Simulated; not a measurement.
Program: an electronic-structure code.

The input (input.yaml):

```yaml
accuracy: low
crystal:
  lattice:
    - [7.654698, 0.0, 0.0]
    - [1.861974, 5.145509, 0.0]
    - [0.0, 0.0, 18.502371]
  atoms:
    - { symbol: Ti, position: [0.02629626, 0.97444984, 0.19598908] }
    - { symbol: Ti, position: [0.424147, 0.2861057, 0.062793] }
    - { symbol: O, position: [0.159788, 0.356746, 0.0540471] }
    - { symbol: O, position: [0.27214087, 0.91328227, 0.22085657] }
    - { symbol: O, position: [0.41089619, 0.31720846, 0.16592532] }
    - { symbol: O, position: [0.0226486, 0.9220238, 0.1008023] }
    - { symbol: Ti, position: [0.50564388, 0.96264216, 0.20484667] }
    - { symbol: Ti, position: [0.924147, 0.2861057, 0.062793] }
    - { symbol: O, position: [0.659788, 0.356746, 0.0540471] }
    - { symbol: O, position: [0.77051883, 0.92864745, 0.22241397] }
    - { symbol: O, position: [0.91409853, 0.37713534, 0.15231554] }
    - { symbol: O, position: [0.5226486, 0.9220238, 0.1008023] }
    - { symbol: Ti, position: [0.32911649, 0.34224998, 0.3833499] }
    - { symbol: Ti, position: [0.89021668, 0.59443727, 0.24899566] }
    - { symbol: O, position: [0.59672657, 0.61664996, 0.23701268] }
    - { symbol: O, position: [0.74225572, 0.2048212, 0.4384749] }
    - { symbol: O, position: [0.82817735, 0.62533691, 0.34005676] }
    - { symbol: O, position: [0.41686558, 0.19259365, 0.30078836] }
    - { symbol: Ti, position: [0.90034683, 0.29231767, 0.37860725] }
    - { symbol: Ti, position: [0.37762752, 0.56930634, 0.25488178] }
    - { symbol: O, position: [0.10762011, 0.6387056, 0.23408448] }
    - { symbol: O, position: [0.12237803, 0.27904048, 0.40309971] }
    - { symbol: O, position: [0.35156755, 0.63631592, 0.35461211] }
    - { symbol: O, position: [0.97545006, 0.21677482, 0.2810069] }
    - { symbol: Si, position: [0.56649348, 0.15044422, 0.49008985] }
    - { symbol: H, position: [0.57031188, 0.26937505, 0.56150746] }
    - { symbol: H, position: [0.60907915, -0.13858906, 0.50073733] }
basis:
  ecutwfc: 420.0
kpoints:
  mp_grid: { grid: [1, 2, 1] }
hamiltonian:
  xc: lda
  pseudopotentials: { kind: paw, paw: { folder: soft_1 } }
scf:
  occupations: { method: fermi_dirac, width: 0.02 }
  lower_state_search: "off"
  max_iter: 2
md:
  timestep: 0.5
  n_steps: 25
  ensemble: nvt_langevin
  temperature: 1350.0
  initial_velocities: maxwell_boltzmann
  seed: 447122
  friction: 0.02
  constraints: [{ sites: [1, 2, 5, 7, 8, 11] }]
```

Command:

```bash
$ dft run input.yaml --threads 2 --pin off --max-ram 5120MiB --backend cpu --events-out ev --progress --plain --runs-dir out
```

Question: What does the program answer?

Answer: The calculation stopped without meeting its thresholds.

```
[...]
Error: did not converge after 2 iterations: dr2 = 2.51e2 (threshold 2.70e-8), under the density mixer `msr1`, which `scf.mixing.algorithm: auto` chose by the deck's other keys (type `scf.mixing.algorithm: msr1` to keep it); raise `scf.max_iter`, which need not help a stalled SCF, or adjust the mixing (`scf.mixing`) or, under a smearing, its width (`scf.occupations.width`, in either direction: another width is another result); the deck sets no `scf.convergence.dr2_threshold`, so that threshold …
```

Run time: the run behind this (27 atoms in its input, 2 SCF iterations) lasted 3.5 s of wall time on 2 threads of Intel Xeon Platinum 8488C (Sapphire Rapids), with a peak memory of 1.1 GiB. The host was shared with other jobs. The program was a development build.
